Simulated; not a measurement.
# Hf3N2: convergence and cost, part 2 of 2

This session on Hf3N2 sets out to test the occupation rule and width.

DFT PBEsol, scalar-relativistic, plane waves, PAW. Earlier steps stand in the parts before.

### Step 12. Occupation rule and width set to cold 0.3 eV

File input.yaml:

```yaml
crystal:
  lattice:
    - [1.594030058, 0.9203136831, 7.9652816906]
    - [-1.594030058, 0.9203136831, 7.9652816906]
    - [0.0, -1.8406273662, 7.9652816906]
  atoms:
    - { symbol: Hf, position: [0.999074, 0.999074, 0.999074] }
    - { symbol: Hf, position: [0.776915, 0.776915, 0.776915] }
    - { symbol: Hf, position: [0.222894, 0.222894, 0.222894] }
    - { symbol: "N", position: [0.387516, 0.387516, 0.387516] }
    - { symbol: "N", position: [0.502501, 0.502501, 0.502501] }
basis:
  ecutwfc: 420
kpoints:
  mp_grid: { grid: [12, 12, 12] }
hamiltonian:
  xc: pbesol
scf:
  occupations: { method: cold, width: 0.3 }
output:
  forces: true
  stress: true
  eigenvalues: true
```

The run is started by

```
$ dft run input.yaml --threads 1 --pin off --max-ram 2560MiB --backend cpu --events-out ev --progress --plain --runs-dir out
```

The log of the run, cut to the lines that bear on the results:

```text
Warning: RAYON_NUM_THREADS=1 ignored (pool sized by the plan → 1); use --threads N
[...]
Pseudopotentials: kind: paw
Pseudopotential: Hf, paw, valence charge 26, recommended cutoff 420 eV (normal), Hf.paw
Pseudopotential: N, paw, valence charge 5, recommended cutoff 420 eV (normal), N.paw
Functional definition: PBEsol
[...]
Crystal: 5 atoms, lattice volume = 70.111 Å³
Basis set: ecut = 420 eV, 1383 PW (Γ), FFT grids on a1−a3, a2−a3, a3, exchange–correlation on 48×48×120 points (8 copies of the dense FFT grid, shifted against one another)
Bands: 53, of which v1, the nominal top of the filled ones, is band 44 counted from 1 (43 counted from 0)
Symmetry: 6 space group operations
Space group: R3m (ITA 160), of the structure as read, at distance tolerance 4.1e-5 Å
k-points: 189 of 1728 (time reversal used)
[...]
SCF converged after 10 iterations
Stability not checked: this state was not tested for a lower state beside it, because cold or Methfessel-Paxton smearing, or corrected tetrahedra, fill the levels in a way that the test cannot read (fill_not_monotonic; see scf.lower_state_search)
Free energy (F): -47558.382023 eV
[...]
E sigma→0 (E₀):  -47558.386356 eV
Entropy (-TS):   0.012999 eV (2.600 meV/atom)
Fermi energy:    21.313171 eV
[...]
--- Forces (eV/Å), atoms counted from 1 ---
  atom   1  Hf     0.00000000    -0.00000000     0.23574210
  atom   2  Hf     0.00000000     0.00000000     0.03200097
  atom   3  Hf     0.00000000     0.00000000    -0.30455364
  atom   4  N      0.00000000     0.00000000    -0.02607351
  atom   5  N      0.00000000     0.00000000     0.06292662
[...]
--- Stress (GPa, compression-positive) ---
       -5.931571       0.000000      -0.000000
        0.000000      -5.931571      -0.000000
       -0.000000      -0.000000      -7.071994
  P = ⅓ Tr σ = -6.3117 GPa (-63.117 kbar)
--- Band table (eV; the first three rows and the last of 189) ---
[...]
```

Wall time 91 s (1 thread of Intel Xeon at 2.70GHz, shared host); peak memory 0.71 GiB.

This run gives -9511.6773 eV/atom at zero smearing, pressure -6.31 GPa, largest force 0.305 eV/Å and no gap on the mesh.

### Step 13. Occupation rule and width: cold 0.5 eV

input.yaml: that of step 12 with these lines changed.

```diff
@@ -18,3 +18,3 @@
 scf:
-  occupations: { method: cold, width: 0.3 }
+  occupations: { method: cold, width: 0.5 }
 output:
```

The run is started by

```
$ dft run input.yaml --threads 1 --pin off --max-ram 2560MiB --backend cpu --events-out ev --progress --plain --runs-dir out
```

The log of the run, cut to the lines that bear on the results:

```text
Warning: RAYON_NUM_THREADS=1 ignored (pool sized by the plan → 1); use --threads N
[...]
Pseudopotentials: kind: paw
Pseudopotential: Hf, paw, valence charge 26, recommended cutoff 420 eV (normal), Hf.paw
Pseudopotential: N, paw, valence charge 5, recommended cutoff 420 eV (normal), N.paw
Functional definition: PBEsol
[...]
Crystal: 5 atoms, lattice volume = 70.111 Å³
Basis set: ecut = 420 eV, 1383 PW (Γ), FFT grids on a1−a3, a2−a3, a3, exchange–correlation on 48×48×120 points (8 copies of the dense FFT grid, shifted against one another)
Bands: 53, of which v1, the nominal top of the filled ones, is band 44 counted from 1 (43 counted from 0)
Symmetry: 6 space group operations
Space group: R3m (ITA 160), of the structure as read, at distance tolerance 4.1e-5 Å
k-points: 189 of 1728 (time reversal used)
[...]
SCF converged after 9 iterations
Stability not checked: this state was not tested for a lower state beside it, because cold or Methfessel-Paxton smearing, or corrected tetrahedra, fill the levels in a way that the test cannot read (fill_not_monotonic; see scf.lower_state_search)
Free energy (F): -47558.385327 eV
[...]
E sigma→0 (E₀):  -47558.374311 eV
Entropy (-TS):   -0.033051 eV (-6.610 meV/atom)
Fermi energy:    21.351152 eV
[...]
--- Forces (eV/Å), atoms counted from 1 ---
  atom   1  Hf     0.00000000    -0.00000000     0.31999508
  atom   2  Hf     0.00000000     0.00000000     0.06971468
  atom   3  Hf     0.00000000    -0.00000000    -0.39105301
  atom   4  N      0.00000000     0.00000000    -0.08372505
  atom   5  N      0.00000000     0.00000000     0.08506636
[...]
--- Stress (GPa, compression-positive) ---
       -5.741270       0.000000      -0.000000
        0.000000      -5.741270      -0.000000
       -0.000000      -0.000000      -7.313784
  P = ⅓ Tr σ = -6.2654 GPa (-62.654 kbar)
--- Band table (eV; the first three rows and the last of 189) ---
[...]
```

Wall time 76 s (1 thread of Intel Xeon at 2.70GHz, shared host); peak memory 0.73 GiB.

Read-out: -9511.6749 eV/atom at zero smearing, pressure -6.27 GPa, largest force 0.391 eV/Å and no gap on the mesh.

### Step 14. Occupation rule and width: tetrahedron

input.yaml: that of step 13 with these lines changed.

```diff
@@ -18,3 +18,3 @@
 scf:
-  occupations: { method: cold, width: 0.5 }
+  occupations: { method: tetrahedron }
 output:
```

The run is started by

```
$ dft run input.yaml --threads 1 --pin off --max-ram 2560MiB --backend cpu --events-out ev --progress --plain --runs-dir out
```

The log of the run, cut to the lines that bear on the results:

```text
Warning: output.forces, output.stress, relax.cell or npt_langevin: where a Kohn–Sham band that disperses or a degenerate level is filled in part under the method tetrahedron, the forces or the stress that this run publishes need not agree with its energy (scf.occupations.method in the [...]
Warning: RAYON_NUM_THREADS=1 ignored (pool sized by the plan → 1); use --threads N
[...]
Pseudopotentials: kind: paw
Pseudopotential: Hf, paw, valence charge 26, recommended cutoff 420 eV (normal), Hf.paw
Pseudopotential: N, paw, valence charge 5, recommended cutoff 420 eV (normal), N.paw
Functional definition: PBEsol
[...]
Crystal: 5 atoms, lattice volume = 70.111 Å³
Basis set: ecut = 420 eV, 1383 PW (Γ), FFT grids on a1−a3, a2−a3, a3, exchange–correlation on 48×48×120 points (8 copies of the dense FFT grid, shifted against one another)
Bands: 53, of which v1, the nominal top of the filled ones, is band 44 counted from 1 (43 counted from 0)
Symmetry: 6 space group operations
[...]
SCF iter  10: F=-47558.390601 eV  HF=-47558.390601 eV  |F-HF|=4.04e-8  |Δ(HF+E_count)|=   1.22e-7  Δρ=5.52e-6  dr2=2.69e-8  ethr=1.14e-10  ⟨swp⟩=9.0  Hψ=49063  notcnv=0
[...]
SCF converged after 10 iterations
Stability not checked: this state was not tested for a lower state beside it, because cold or Methfessel-Paxton smearing, or corrected tetrahedra, fill the levels in a way that the test cannot read (fill_not_monotonic; see scf.lower_state_search)
Free energy (F): -47558.390601 eV
[...]
E sigma→0 (E₀):  -47558.390601 eV
Fermi energy:    21.317972 eV
[...]
--- Forces (eV/Å), atoms counted from 1 ---
  atom   1  Hf     0.00000000    -0.00000000     0.21751525
  atom   2  Hf    -0.00000000     0.00000000     0.02812069
  atom   3  Hf     0.00000000     0.00000000    -0.29825086
  atom   4  N      0.00000000     0.00000000    -0.00113243
  atom   5  N      0.00000000     0.00000000     0.05382153
[...]
--- Stress (GPa, compression-positive) ---
       -5.799167       0.000000      -0.000000
        0.000000      -5.799167      -0.000000
       -0.000000      -0.000000      -6.714622
  P = ⅓ Tr σ = -6.1043 GPa (-61.043 kbar)
--- Band table (eV; the first three rows and the last of 189) ---
[...]
```

Wall time 72 s (1 thread of Intel Xeon at 2.70GHz, shared host); peak memory 0.71 GiB.

This run gives -9511.6781 eV/atom at zero smearing, pressure -6.10 GPa, largest force 0.298 eV/Å and no gap on the mesh. The log warns that forces and stress under tetrahedra may miss the energy's slope.

### Step 15. The sweep of the occupation rule and width side by side

Energies are per atom, extrapolated to zero smearing, and count from the base run (12×12×12 mesh through Γ, Gaussian smearing of 0.1 eV). Pressure is positive in compression.

| rule, width (eV) | ΔE (meV/atom) | ΔF, free energy (meV/atom) | pressure (GPa) | largest change of a force component (eV/Å) | SCF cycles | CPU time |
| --- | --- | --- | --- | --- | --- | --- |
| Gaussian 0.1 | 0.00 | 0.00 | -6.14 | 0.000 | 10 | 94 s |
| Gaussian 0.05 | -0.03 | 1.02 | -6.12 | 0.009 | 10 | 88 s |
| Gaussian 0.2 | 0.04 | -4.21 | -6.16 | 0.034 | 10 | 68 s |
| Fermi–Dirac 0.3 | -5.66 | -76.3 | -5.78 | 0.222 | 9 | 74 s |
| Methfessel–Paxton 0.02 | -0.02 | 1.37 | -6.11 | 0.017 | 9 | 65 s |
| Methfessel–Paxton 0.1 | -0.02 | 1.40 | -6.13 | 0.015 | 10 | 1.7 min |
| Methfessel–Paxton 0.3 | 0.22 | 1.70 | -6.22 | 0.014 | 10 | 71 s |
| cold 0.02 | -0.02 | 1.38 | -6.11 | 0.021 | 9 | 69 s |
| cold 0.05 | 0.00 | 1.40 | -6.11 | 0.018 | 10 | 69 s |
| cold 0.1 | 0.01 | 1.55 | -6.16 | 0.033 | 10 | 66 s |
| cold 0.3 | 1.08 | 3.33 | -6.31 | 0.023 | 10 | 91 s |
| cold 0.5 | 3.49 | 2.67 | -6.27 | 0.105 | 9 | 76 s |
| tetrahedron | 0.23 | 1.62 | -6.10 | 0.012 | 10 | 72 s |

The times were taken beside other jobs on the same host; read them as orders of magnitude.

### Step 16. Results

What follows sums up all 2 parts.

| quantity | value |
| --- | --- |
| largest energy shift, occupation rule and width | -5.66 meV/atom at Fermi–Dirac 0.3 |

What this shows: The free energy moves by up to 76.3 meV/atom (Fermi–Dirac 0.3), the energy extrapolated to zero width by up to 5.66. For the widths that shift F most, the extrapolation takes out most of the shift. In a metal, forces and stress under tetrahedra need not match the slope of their energy. The runs treat Hf without spin-orbit coupling.
